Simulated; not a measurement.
# Na2HgSe2: what a guessed cell relaxes into, part 3 of 3

Aim: relax a trial structure of Na2HgSe2 and see where it ends.

DFT PBE, scalar-relativistic, plane waves, PAW. Earlier steps stand in the parts before.

### Step 4. Final relaxation

The end of the coarse run is made exact in the group found at a tolerance of 0.06 Å and reduced to its primitive cell.

The input, input.yaml:

```yaml
crystal:
  lattice:
    - [-2.0510866838, 2.0510866838, 7.8856549451]
    - [2.0510866838, -2.0510866838, 7.8856549451]
    - [2.0510866838, 2.0510866838, -7.8856549451]
  atoms:
    - { symbol: Na, position: [0.6148442585, 0.6148442585, 0.0] }
    - { symbol: Na, position: [0.3851557415, 0.3851557415, 0.0] }
    - { symbol: Hg, position: [0.0, 0.0, 0.0] }
    - { symbol: Se, position: [0.25, 0.75, 0.5] }
    - { symbol: Se, position: [0.75, 0.25, 0.5] }
basis:
  ecutwfc: 420
kpoints:
  mp_grid: { grid: [14, 14, 14] }
hamiltonian:
  xc: pbe
scf:
  occupations: { method: gaussian, width: 0.1 }
output:
  forces: true
  stress: true
  eigenvalues: true
  write_density: true
  write_potential: true
  elf: true
  volumetric_format: npy
relax:
  adjacent_minimum: "off"
  f_tol: 0.01
  max_steps: 80
  cell: { stress_tol: 0.05 }
```

Command:

```
dft run input.yaml --threads 1 --pin off --max-ram 2560MiB --backend cpu --events-out ev --progress --plain --runs-dir out
```

Standard output:

```text
Warning: RAYON_NUM_THREADS=1 ignored (pool sized by the plan → 1); use --threads N
basis.fft_grid_basis auto: the FFT boxes are laid along the combinations [[1, -1, 0], [0, 1, 0], [1, 0, 1]] of the cell's own vectors, 5.801, 8.402 and 4.102 Å long. The dense box has 40×60×30 points. Along the cell's own vectors, as sized, it would have 60×60×60, 3.00 times as many. Of the 16 symmetry operations that the crystal satisfies within crystal.symmetry.tolerance (time reversal apart; of a slab, those that keep its plane) the dense box along the cell's own vectors carries 16, and the one as laid loses 14 of those. basis.fft_grid_basis: typed keeps the cell's own vectors: state it where this run's energies or levels are differenced outside the engine with another run's, or held beside a run that keeps those vectors. Those combinations have planes normal to reciprocal vector 3, as the cell's own vectors have. Each planar average written beside output.write_density, output.write_potential has a row for each plane of the box: 30. The volumetric files lie along those combinations, not along the cell's own vectors: a cube or XSF file states them, and fields.json those of NumPy files.
Engine: dft, x86_64-unknown-linux-gnu
Pseudopotentials: kind: paw
Pseudopotential: Na, paw, valence charge 9, recommended cutoff 420 eV (normal), Na.paw
Pseudopotential: Hg, paw, valence charge 20, recommended cutoff 420 eV (normal), Hg.paw
Pseudopotential: Se, paw, valence charge 16, recommended cutoff 420 eV (normal), Se.paw
Functional definition: PBE
  parameter kappa = 0.804
  parameter beta = 0.06672455060314922
  exchange = pbe_x(kappa = kappa, mu = beta*pi^2/3)
  correlation = pbe_c(beta = beta)
Crystal: 5 atoms, lattice volume = 132.698 Å³
Basis set: ecut = 420 eV, 2583 PW (Γ), FFT grids on a1−a2, a2, a1+a3, exchange–correlation on 80×120×60 points (8 copies of the dense FFT grid, shifted against one another)
Bands: 42, of which v1, the nominal top of the filled ones, is band 35 counted from 1 (34 counted from 0)
Symmetry: 16 space group operations
Space group: I4/mmm (ITA 139), of the structure as read, at distance tolerance 5.1e-5 Å
k-points: 244 of 2744
Non-local potential: Na, projectors of the file, l = 0: 3, l = 1: 2, l = 2: 1
Non-local potential: Hg, projectors of the file, l = 0: 3, l = 1: 2, l = 2: 2, l = 3: 1
Non-local potential: Se, projectors of the file, l = 0: 2, l = 1: 2, l = 2: 3, l = 3: 1
PAW form: soft (Blöchl's): semilocal exchange-correlation on the pseudo side does not see the compensation charge
PAW one-centre angular grid: Na, 110 points (default); XC on 64 Gauss nodes
PAW one-centre angular grid: Hg, 590 points (default); XC on 64 Gauss nodes
PAW one-centre angular grid: Se, 590 points (default); XC on 64 Gauss nodes
Initial density: superposition of atomic densities (neutral atoms: chi_scale 0, normalization atom), corrected by the library's trained network
Initial wavefunctions: pseudopotential atomic-orbital guess
Functional: x = pbe(κ = 0.804, μ = 0.2195149727645171), c = pbe(β = 0.06672455060314922)
SCF iter   1: F=—  HF=-27726.368746 eV  |F-HF|=—  |Δ(HF+E_count)|=         —  Δρ=4.67e-3  dr2=2.11e-1  ethr=1.77e-3  ⟨swp⟩=7.1  Hψ=37302  notcnv=0  defer=8
preconditioner: auto → LDOS  [metal: Δε(μ)=0.038 eV  Ē_g=9.506 eV  σ=0.100 eV  W_gap=0.21  n_scr=34 (ndim 8)  ℏωp=16.4 eV  f_vac=0.044  D(μ)=1.19/eV (n_scr^D=2)  β→1.0]
SCF iter   2: F=—  HF=-27726.353467 eV  |F-HF|=—  |Δ(HF+E_count)|=   1.53e-2  Δρ=3.68e-3  dr2=1.16e-1  ethr=3.01e-4  ⟨swp⟩=2.0  Hψ=14086  notcnv=0  defer=485
SCF iter   3: F=—  HF=-27726.336999 eV  |F-HF|=—  |Δ(HF+E_count)|=   1.65e-2  Δρ=2.68e-4  dr2=4.00e-4  ethr=1.66e-4  ⟨swp⟩=2.0  Hψ=11115  notcnv=0  defer=485
SCF iter   4: F=—  HF=-27726.337053 eV  |F-HF|=—  |Δ(HF+E_count)|=   5.45e-5  Δρ=8.68e-5  dr2=2.95e-5  ethr=5.71e-7  ⟨swp⟩=2.1  Hψ=18379  notcnv=0  defer=410
SCF iter   5: F=—  HF=-27726.337059 eV  |F-HF|=—  |Δ(HF+E_count)|=   5.40e-6  Δρ=3.94e-5  dr2=7.68e-6  ethr=4.21e-8  ⟨swp⟩=2.8  Hψ=16979  notcnv=0  defer=410
SCF iter   6: F=—  HF=-27726.337059 eV  |F-HF|=—  |Δ(HF+E_count)|=   6.87e-7  Δρ=2.03e-5  dr2=6.27e-7  ethr=1.10e-8  ⟨swp⟩=2.0  Hψ=11782  notcnv=0  defer=410
SCF iter   7: F=—  HF=-27726.337059 eV  |F-HF|=—  |Δ(HF+E_count)|=   1.63e-7  Δρ=6.45e-6  dr2=1.05e-7  ethr=1.43e-10  ⟨swp⟩=13.4  Hψ=82028  notcnv=0
SCF iter   8: F=-27726.337059 eV  HF=-27726.337059 eV  |F-HF|=4.85e-9  |Δ(HF+E_count)|=   1.08e-8  Δρ=2.00e-6  dr2=5.46e-9  ethr=1.43e-10  ⟨swp⟩=7.1  Hψ=56601  notcnv=0
SCF 1 converged in 8 iterations: F = -27726.337059 eV  dr2 = 5.46e-9
relax step   1: F+E_penalty+E_count = -27726.33705931 eV  Δ(F+E_penalty+E_count) = +0.000e0 eV  max|allowed force component| = 2.498e-2 eV/Å  Δτ_max = 0.0000 Å  P = +0.350 GPa  Ω = 132.698 Å³  (8 SCF iters, dr2 threshold 1.00e-7 eV, accepted)
Crystal: 5 atoms, lattice volume = 133.997 Å³
Basis set: ecut = 420 eV, 2631 PW (Γ), FFT grids on a1−a2, a2, a1+a3, exchange–correlation on 80×120×60 points (8 copies of the dense FFT grid, shifted against one another)
Initial density: handed on by an earlier stage of this run
Initial wavefunctions: those handed on with the density
iter 1 solved again at ethr=3.11e-5 eV; its pass at ethr=3.10e-3 eV (dr2=2.17e-2 eV) is discarded
SCF iter   1: F=—  HF=-27726.342342 eV  |F-HF|=—  |Δ(HF+E_count)|=         —  Δρ=1.49e-3  dr2=2.16e-2  ethr=3.11e-5  ⟨swp⟩=1.0  Hψ=35321  notcnv=0
preconditioner: auto → LDOS  [metal: Δε(μ)=0.003 eV  Ē_g=9.478 eV  σ=0.100 eV  W_gap=0.02  n_scr=34 (ndim 8)  ℏωp=16.4 eV  f_vac=0.061  D(μ)=2.09/eV (n_scr^D=12)  β→1.0]
SCF iter   2: F=—  HF=-27726.339428 eV  |F-HF|=—  |Δ(HF+E_count)|=   2.91e-3  Δρ=2.62e-4  dr2=8.34e-5  ethr=3.08e-5  ⟨swp⟩=1.2  Hψ=10287  notcnv=0
SCF iter   3: F=—  HF=-27726.339436 eV  |F-HF|=—  |Δ(HF+E_count)|=   8.54e-6  Δρ=1.33e-4  dr2=2.18e-5  ethr=4.89e-10  ⟨swp⟩=14.2  Hψ=107306  notcnv=0
SCF iter   4: F=—  HF=-27726.339429 eV  |F-HF|=—  |Δ(HF+E_count)|=   6.82e-6  Δρ=3.52e-5  dr2=3.76e-6  ethr=3.12e-8  ⟨swp⟩=2.0  Hψ=15677  notcnv=0
SCF iter   5: F=—  HF=-27726.339429 eV  |F-HF|=—  |Δ(HF+E_count)|=   2.76e-7  Δρ=9.67e-6  dr2=4.29e-7  ethr=5.37e-9  ⟨swp⟩=2.0  Hψ=12106  notcnv=0
SCF iter   6: F=-27726.339429 eV  HF=-27726.339429 eV  |F-HF|=2.10e-8  |Δ(HF+E_count)|=   5.22e-8  Δρ=5.00e-6  dr2=3.78e-8  ethr=4.89e-10  ⟨swp⟩=7.8  Hψ=58424  notcnv=0
SCF 2 converged in 6 iterations: F = -27726.339429 eV  dr2 = 3.78e-8
relax step   2: F+E_penalty+E_count = -27726.33942903 eV  Δ(F+E_penalty+E_count) = -2.370e-3 eV  max|allowed force component| = 3.038e-2 eV/Å  Δτ_max = 0.0087 Å  P = +0.144 GPa  Ω = 133.997 Å³  energy of the carried Pulay correction = -1.078e-4 eV  (6 SCF iters, dr2 threshold 3.42e-7 eV, accepted)
Crystal: 5 atoms, lattice volume = 135.597 Å³
Basis set: ecut = 420 eV, 2639 PW (Γ), FFT grids on a1−a2, a2, a1+a3, exchange–correlation on 80×120×60 points (8 copies of the dense FFT grid, shifted against one another)
iter 1 solved again at ethr=8.37e-5 eV; its pass at ethr=3.10e-3 eV (dr2=5.86e-2 eV) is discarded
SCF iter   1: F=—  HF=-27726.349566 eV  |F-HF|=—  |Δ(HF+E_count)|=         —  Δρ=2.73e-3  dr2=5.82e-2  ethr=8.37e-5  ⟨swp⟩=1.1  Hψ=36304  notcnv=0
preconditioner: auto → LDOS  [metal: Δε(μ)=0.022 eV  Ē_g=9.448 eV  σ=0.100 eV  W_gap=0.12  n_scr=34 (ndim 8)  ℏωp=16.3 eV  f_vac=0.070  D(μ)=1.74/eV (n_scr^D=2)  β→1.0]
SCF iter   2: F=—  HF=-27726.341060 eV  |F-HF|=—  |Δ(HF+E_count)|=   8.51e-3  Δρ=5.85e-4  dr2=1.95e-3  ethr=8.31e-5  ⟨swp⟩=1.8  Hψ=11170  notcnv=0
SCF iter   3: F=—  HF=-27726.340869 eV  |F-HF|=—  |Δ(HF+E_count)|=   1.91e-4  Δρ=1.04e-4  dr2=3.79e-5  ethr=2.79e-6  ⟨swp⟩=1.5  Hψ=10422  notcnv=0
SCF iter   4: F=—  HF=-27726.340859 eV  |F-HF|=—  |Δ(HF+E_count)|=   9.75e-6  Δρ=6.41e-5  dr2=3.94e-6  ethr=5.41e-8  ⟨swp⟩=2.0  Hψ=17742  notcnv=0
SCF iter   5: F=—  HF=-27726.340857 eV  |F-HF|=—  |Δ(HF+E_count)|=   2.21e-6  Δρ=1.38e-5  dr2=3.93e-7  ethr=5.63e-9  ⟨swp⟩=2.0  Hψ=17826  notcnv=0
SCF iter   6: F=-27726.340857 eV  HF=-27726.340857 eV  |F-HF|=7.33e-9  |Δ(HF+E_count)|=   1.45e-7  Δρ=4.39e-6  dr2=3.85e-8  ethr=8.24e-11  ⟨swp⟩=9.9  Hψ=68255  notcnv=0
SCF 3 converged in 6 iterations: F = -27726.340857 eV  dr2 = 3.85e-8
  Residual-converged pass: ⟨swp⟩=1.0  Hψ=11224  notcnv=0  max |occ|·‖R‖ = 7.0e-9 eV (tolerance 1.0e-8 eV)  dr2=3.85e-8  dr2_onsite=1.07e-8  max |Δocc| = 5.8e-11
relax step   3: F+E_penalty+E_count = -27726.34085690 eV  Δ(F+E_penalty+E_count) = -1.428e-3 eV  max|allowed force component| = 7.552e-3 eV/Å  Δτ_max = 0.0226 Å  P = +0.000 GPa  Ω = 135.597 Å³  energy of the carried Pulay correction = -2.391e-4 eV  (6 SCF iters, dr2 threshold 5.77e-8 eV, accepted)
Initial wavefunctions: pseudopotential atomic-orbital guess (no wavefunctions were taken with the density)
iter 1 solved again at ethr=5.69e-8 eV; its pass at ethr=3.10e-3 eV (dr2=3.98e-5 eV) is discarded
SCF iter   1: F=—  HF=-27726.336067 eV  |F-HF|=—  |Δ(HF+E_count)|=         —  Δρ=3.72e-4  dr2=7.83e-6  ethr=5.69e-8  ⟨swp⟩=3.0  Hψ=62527  notcnv=0
preconditioner: auto → LDOS  [metal: Δε(μ)=0.002 eV  Ē_g=9.431 eV  σ=0.100 eV  W_gap=0.01  n_scr=34 (ndim 8)  ℏωp=16.3 eV  f_vac=0.071  D(μ)=2.18/eV (n_scr^D=12)  β→1.0]
SCF iter   2: F=—  HF=-27726.341082 eV  |F-HF|=—  |Δ(HF+E_count)|=   5.02e-3  Δρ=2.34e-5  dr2=3.21e-6  ethr=1.12e-8  ⟨swp⟩=2.0  Hψ=14922  notcnv=0
SCF iter   3: F=—  HF=-27726.341081 eV  |F-HF|=—  |Δ(HF+E_count)|=   8.57e-7  Δρ=1.11e-5  dr2=3.78e-7  ethr=4.58e-9  ⟨swp⟩=1.5  Hψ=10410  notcnv=0
SCF iter   4: F=—  HF=-27726.341083 eV  |F-HF|=—  |Δ(HF+E_count)|=   2.04e-6  Δρ=5.92e-6  dr2=4.72e-8  ethr=5.40e-10  ⟨swp⟩=2.0  Hψ=13082  notcnv=0
SCF iter   5: F=—  HF=-27726.341083 eV  |F-HF|=—  |Δ(HF+E_count)|=   1.45e-8  Δρ=1.38e-6  dr2=3.32e-9  ethr=6.74e-11  ⟨swp⟩=2.0  Hψ=17942  notcnv=0
SCF iter   6: F=—  HF=-27726.341083 eV  |F-HF|=—  |Δ(HF+E_count)|=   3.38e-9  Δρ=5.85e-7  dr2=6.38e-10  ethr=4.75e-12  ⟨swp⟩=2.0  Hψ=18520  notcnv=0
SCF iter   7: F=—  HF=-27726.341083 eV  |F-HF|=—  |Δ(HF+E_count)|=  1.09e-10  Δρ=2.09e-7  dr2=1.03e-10  ethr=1.00e-12  ⟨swp⟩=2.0  Hψ=14806  notcnv=0
SCF iter   8: F=-27726.341083 eV  HF=-27726.341083 eV  |F-HF|=7.28e-12  |Δ(HF+E_count)|=  1.46e-11  Δρ=2.32e-8  dr2=1.43e-12  ethr=1.00e-12  ⟨swp⟩=5.3  Hψ=42038  notcnv=0
SCF 4 converged in 8 iterations: F = -27726.341083 eV  dr2 = 1.43e-12
relax step   4: F+E_penalty+E_count = -27726.34108320 eV  Δ(F+E_penalty+E_count) = -2.263e-4 eV  max|allowed force component| = 7.585e-3 eV/Å  Δτ_max = 0.0000 Å  P = -0.002 GPa  Ω = 135.597 Å³  stress off target by 4.82e-3 GPa  SCF on the basis re-selected at this cell (its energy is not comparable with the rows above)  (8 SCF iters)
basis re-selected at this cell: Δ(F+E_penalty+E_count) = -2.263e-4 eV, ΔP = -0.002 GPa vs the last step (what re-selecting the basis moved, of the pressure what is left beyond the Pulay correction that the steps carried, after the strain that the cell walked since its last selection, with what the two solves' SCF thresholds leave and, on support functions, any second-order correction that the steps lacked; it is no measure of the basis error at this ecutwfc). This SCF's stress stands 4.82e-3 GPa from its target on what of the cell is left free (relax.cell.stress_tol is 5.00e-2 GPa) and its largest allowed force component is 7.59e-3 eV/Å (relax.f_tol is 1.00e-2 eV/Å): within both
SCF converged after 8 iterations
Free energy (F): -27726.341083 eV
Harris-Foulkes:  -27726.341083 eV  (|F-HF|=7.28e-12)
Internal energy: -27726.330174 eV  (E = F + TS)
E sigma→0 (E₀):  -27726.335629 eV
Entropy (-TS):   -0.010909 eV (-2.182 meV/atom)
Fermi energy:    6.619931 eV
--- Per-component energies (eV) ---
  E_band       = -1761.648539
  E_kinetic    = 1081.697146
  E_local      = -11188.120067  (includes V_loc(G=0)·N_el)
  E_nonlocal   = -887.394600
  E_hartree    = 4938.946659
  E_xc         = -506.300310
  E_vxc        = -557.918033  (∫ρ·V_xc dr)
  E_paw        = -14295.170372  (= ΣΔE_a)
  E_vpaw       = -87.805945  (= ΣTr[D̂ρ^β])
  E_aug_tail   = -0.000318  (compensation charges beyond the density's cutoff)
  E_ewald      = -6869.988312
  E_smearing   = -0.010909  (= −TS)
  E_closure    = -0.000000  (closes the sum)
  Σ components = -27726.341083   (vs F -27726.341083, Δ=0.00e0)
--- Forces (eV/Å), atoms counted from 1 ---
  atom   1  Na     0.00000000     0.00000000     0.00758544
  atom   2  Na     0.00000000    -0.00000000    -0.00758544
  atom   3  Hg     0.00000000     0.00000000     0.00000000
  atom   4  Se     0.00000000    -0.00000000     0.00000000
  atom   5  Se     0.00000000    -0.00000000     0.00000000
  max |Σ_I F_I| component: 8.67e-19 eV/Å
--- Stress (GPa, compression-positive) ---
       -0.004820      -0.000000      -0.000000
       -0.000000      -0.004820      -0.000000
       -0.000000      -0.000000       0.004440
  P = ⅓ Tr σ = -0.0017 GPa (-0.017 kbar)
--- Band table (eV; the first three rows and the last of 244) ---
  k-point 0: bands = ["-108.5895", "-57.0397", "-57.0259", "-57.0259", "-45.8223", "-45.8219", "-41.2384", "-41.2329", "-41.2240", "-41.2125", "-41.0786", "-41.0786", "-41.0745", "-41.0745", "-41.0287", "-41.0194", "-17.7520", "-17.7415", "-17.7415", "-17.7409", "-17.7409", "-17.7377", "-7.6471", "-4.0375", "-0.5941", "-0.5264", "-0.4159", "-0.4159", "-0.3728", "1.1745", "2.3673", "2.8207", "2.8207", "6.1973", "8.0312", "8.5110", "8.5110", "10.6079", "10.6289", "10.6619", "10.6619", "12.1811"]
  k-point 1: bands = ["-108.5895", "-57.0397", "-57.0259", "-57.0259", "-45.8223", "-45.8219", "-41.2377", "-41.2327", "-41.2243", "-41.2131", "-41.0786", "-41.0784", "-41.0747", "-41.0745", "-41.0285", "-41.0196", "-17.7518", "-17.7419", "-17.7419", "-17.7413", "-17.7412", "-17.7377", "-7.5820", "-4.1688", "-0.5790", "-0.5144", "-0.4226", "-0.4199", "-0.3812", "1.2484", "2.4427", "2.7023", "3.1092", "6.0705", "7.8470", "8.1117", "8.5616", "9.8243", "10.3794", "10.9079", "10.9117", "12.9409"]
  k-point 2: bands = ["-108.5895", "-57.0397", "-57.0260", "-57.0260", "-45.8222", "-45.8219", "-41.2360", "-41.2320", "-41.2248", "-41.2149", "-41.0787", "-41.0777", "-41.0753", "-41.0744", "-41.0278", "-41.0202", "-17.7511", "-17.7431", "-17.7428", "-17.7423", "-17.7421", "-17.7375", "-7.3909", "-4.4975", "-0.5356", "-0.4842", "-0.4398", "-0.4314", "-0.4060", "1.4709", "2.3936", "2.6700", "3.9046", "5.7502", "6.4303", "8.3388", "8.7064", "8.8855", "9.7282", "11.1690", "11.6843", "13.2290"]
  k-point 243: bands = ["-108.5895", "-57.0397", "-57.0259", "-57.0259", "-45.8223", "-45.8219", "-41.2384", "-41.2329", "-41.2240", "-41.2125", "-41.0786", "-41.0786", "-41.0745", "-41.0745", "-41.0287", "-41.0194", "-17.7485", "-17.7419", "-17.7419", "-17.7413", "-17.7406", "-17.7406", "-7.6458", "-4.0377", "-0.5930", "-0.5283", "-0.4154", "-0.4154", "-0.3728", "0.8556", "2.8174", "2.8174", "3.1378", "6.1951", "6.5234", "8.5117", "8.5117", "10.5211", "10.8293", "10.8293", "12.1989", "13.3421"]
--- Relaxed structure (3 steps of the walk, 3 accepted, 1 SCFs on fresh bases) ---
  F+E_penalty+E_count = -27726.34108320 eV   max|allowed force component| = 7.585e-3 eV/Å   (the final SCF, on the basis selected at the relaxed cell)
  cell:  # Å, volume = 135.5974 Å³
    - [-2.0640624212239693, 2.0640624212239693, 7.9569351761048335]
    - [2.0640624212239693, -2.0640624212239693, 7.9569351761048335]
    - [2.0640624212239693, 2.0640624212239693, -7.9569351761048335]
  atoms:
    - { symbol: Na, position: [0.6168288919695306, 0.6168288919695306, 1.8890574174377922e-35] }
    - { symbol: Na, position: [0.3831711080304693, 0.3831711080304693, -2.4022460278454555e-36] }
    - { symbol: Hg, position: [1.874432200578577e-35, -5.317047615848022e-36, -4.5188425874775654e-35] }
    - { symbol: Se, position: [0.2499999999999999, 0.75, 0.49999999999999994] }
    - { symbol: Se, position: [0.75, 0.2499999999999999, 0.49999999999999994] }
```

Wall time 4.7 min (1 thread of Intel Xeon at 2.60GHz (Ice Lake), shared host); peak memory 1.2 GiB.

Step by step:

```
step  energy from step 1 (eV/cell)  largest force component (eV/Å)  pressure (GPa)  volume (Å³)
   1                        0.0000                          0.0250            0.35       132.70
   2                       -0.0024                          0.0304            0.14       134.00
   3                       -0.0038                          0.0076            0.00       135.60
   4                       -0.0040                          0.0076            0.00       135.60
```

Step 1 is the start. Step 4 repeats the geometry before it on a plane-wave basis chosen anew for that cell, so its energy need not be comparable with the rows above.

Lengths and angles in the start's conventional setting:

|  | before | after | change |
| --- | --- | --- | --- |
| a (Å) | 4.102 | 4.128 | +0.6 % |
| b (Å) | 4.102 | 4.128 | +0.6 % |
| c (Å) | 15.771 | 15.914 | +0.9 % |
| volume (Å³/atom) | 26.54 | 27.12 | +2.2 % |
| shortest distance (Å) | 2.901 | 2.919 | +0.6 % |
| space group (0.01 Å) | I4/mmm | I4/mmm | same |

The run keeps the 16 symmetry operations of the start, so it could not have lowered the symmetry.

Axes a, b and c in the maps are those of this run's conventional cell (a, b, c = 4.128, 4.128, 15.914 Å).

Density in a lattice plane of the grid's cell (edges 4.13 and 15.91 Å, at 0.000 of the third edge), which holds Na and Hg and Se.

Values in e/Å³, 12 rows by 6 columns:
```
 0.20  0.11  0.04  0.02  0.04  0.11
 0.02  0.04  0.13  0.24  0.13  0.04
 0.07  0.17  1.99 40.00  1.99  0.17
 0.53  0.11  0.15  0.24  0.15  0.11
 4.17  0.26  0.02  0.02  0.02  0.25
 0.03  0.03  0.04  0.05  0.04  0.03
 4.17  0.25  0.02  0.02  0.02  0.26
 0.53  0.11  0.15  0.24  0.15  0.11
 0.07  0.17  1.99 40.00  1.99  0.17
 0.02  0.04  0.13  0.24  0.13  0.04
 0.20  0.11  0.04  0.02  0.04  0.11
17.62  4.26  0.18  0.05  0.18  4.26
```
Columns run along the first of these edges and rows up along the second, over one cell in 6 and 12 even steps from the bottom left corner. Atoms in the plane (fractional): Na at (0.00, 0.62), Na at (0.00, 0.38), Hg at (0.00, 0.00), Se at (0.50, 0.25), Se at (0.50, 0.75).

ELF in the same plane.

Values, 12 rows by 6 columns:
```
0.31 0.27 0.12 0.06 0.12 0.27
0.02 0.10 0.67 0.85 0.67 0.10
0.05 0.38 0.70 0.14 0.70 0.38
0.32 0.04 0.63 0.85 0.63 0.04
0.60 0.26 0.03 0.06 0.03 0.26
0.23 0.22 0.15 0.13 0.15 0.22
0.60 0.26 0.03 0.06 0.03 0.26
0.32 0.04 0.63 0.85 0.63 0.04
0.05 0.38 0.70 0.14 0.70 0.38
0.02 0.10 0.67 0.85 0.67 0.10
0.31 0.27 0.12 0.06 0.12 0.27
0.82 0.48 0.31 0.13 0.31 0.48
```
Columns run along the first of these edges and rows up along the second, over one cell in 6 and 12 even steps from the bottom left corner. Atoms in the plane (fractional): Na at (0.00, 0.62), Na at (0.00, 0.38), Hg at (0.00, 0.00), Se at (0.50, 0.25), Se at (0.50, 0.75).

Both are smooth fields of the valence electrons: close to the nuclei they are not physical.

Maxima of ELF outside the ion cores: 0.88 beside Se, off the lines to its neighbours, 0.9 Å from Se.

### Step 5. Summary of results

What follows sums up all 3 parts. Changes of volume or cell count from the first structure of part 1.

| quantity | value |
| --- | --- |
| symmetry at the end (tolerance 0.05 Å) | space group I4/mmm (No. 139) |
| conventional cell | a = 4.128 Å, b = 4.128 Å, c = 15.914 Å, α = 90.00°, β = 90.00°, γ = 90.00° |
| volume | 27.12 Å³/atom |
| energy over the elements | -0.38 eV/atom |
| gap on the mesh | none (metal) |

In words: The space group I4/mmm (No. 139) is kept, and the volume per atom grows by 11.9 % from the first guess. A negative formation energy is needed for stability but isn't enough; other structures and compounds were not set against it here. No finished test with a distortion of lower symmetry is shown, so the end may be a saddle point. Spin-orbit coupling is left out for Hg.
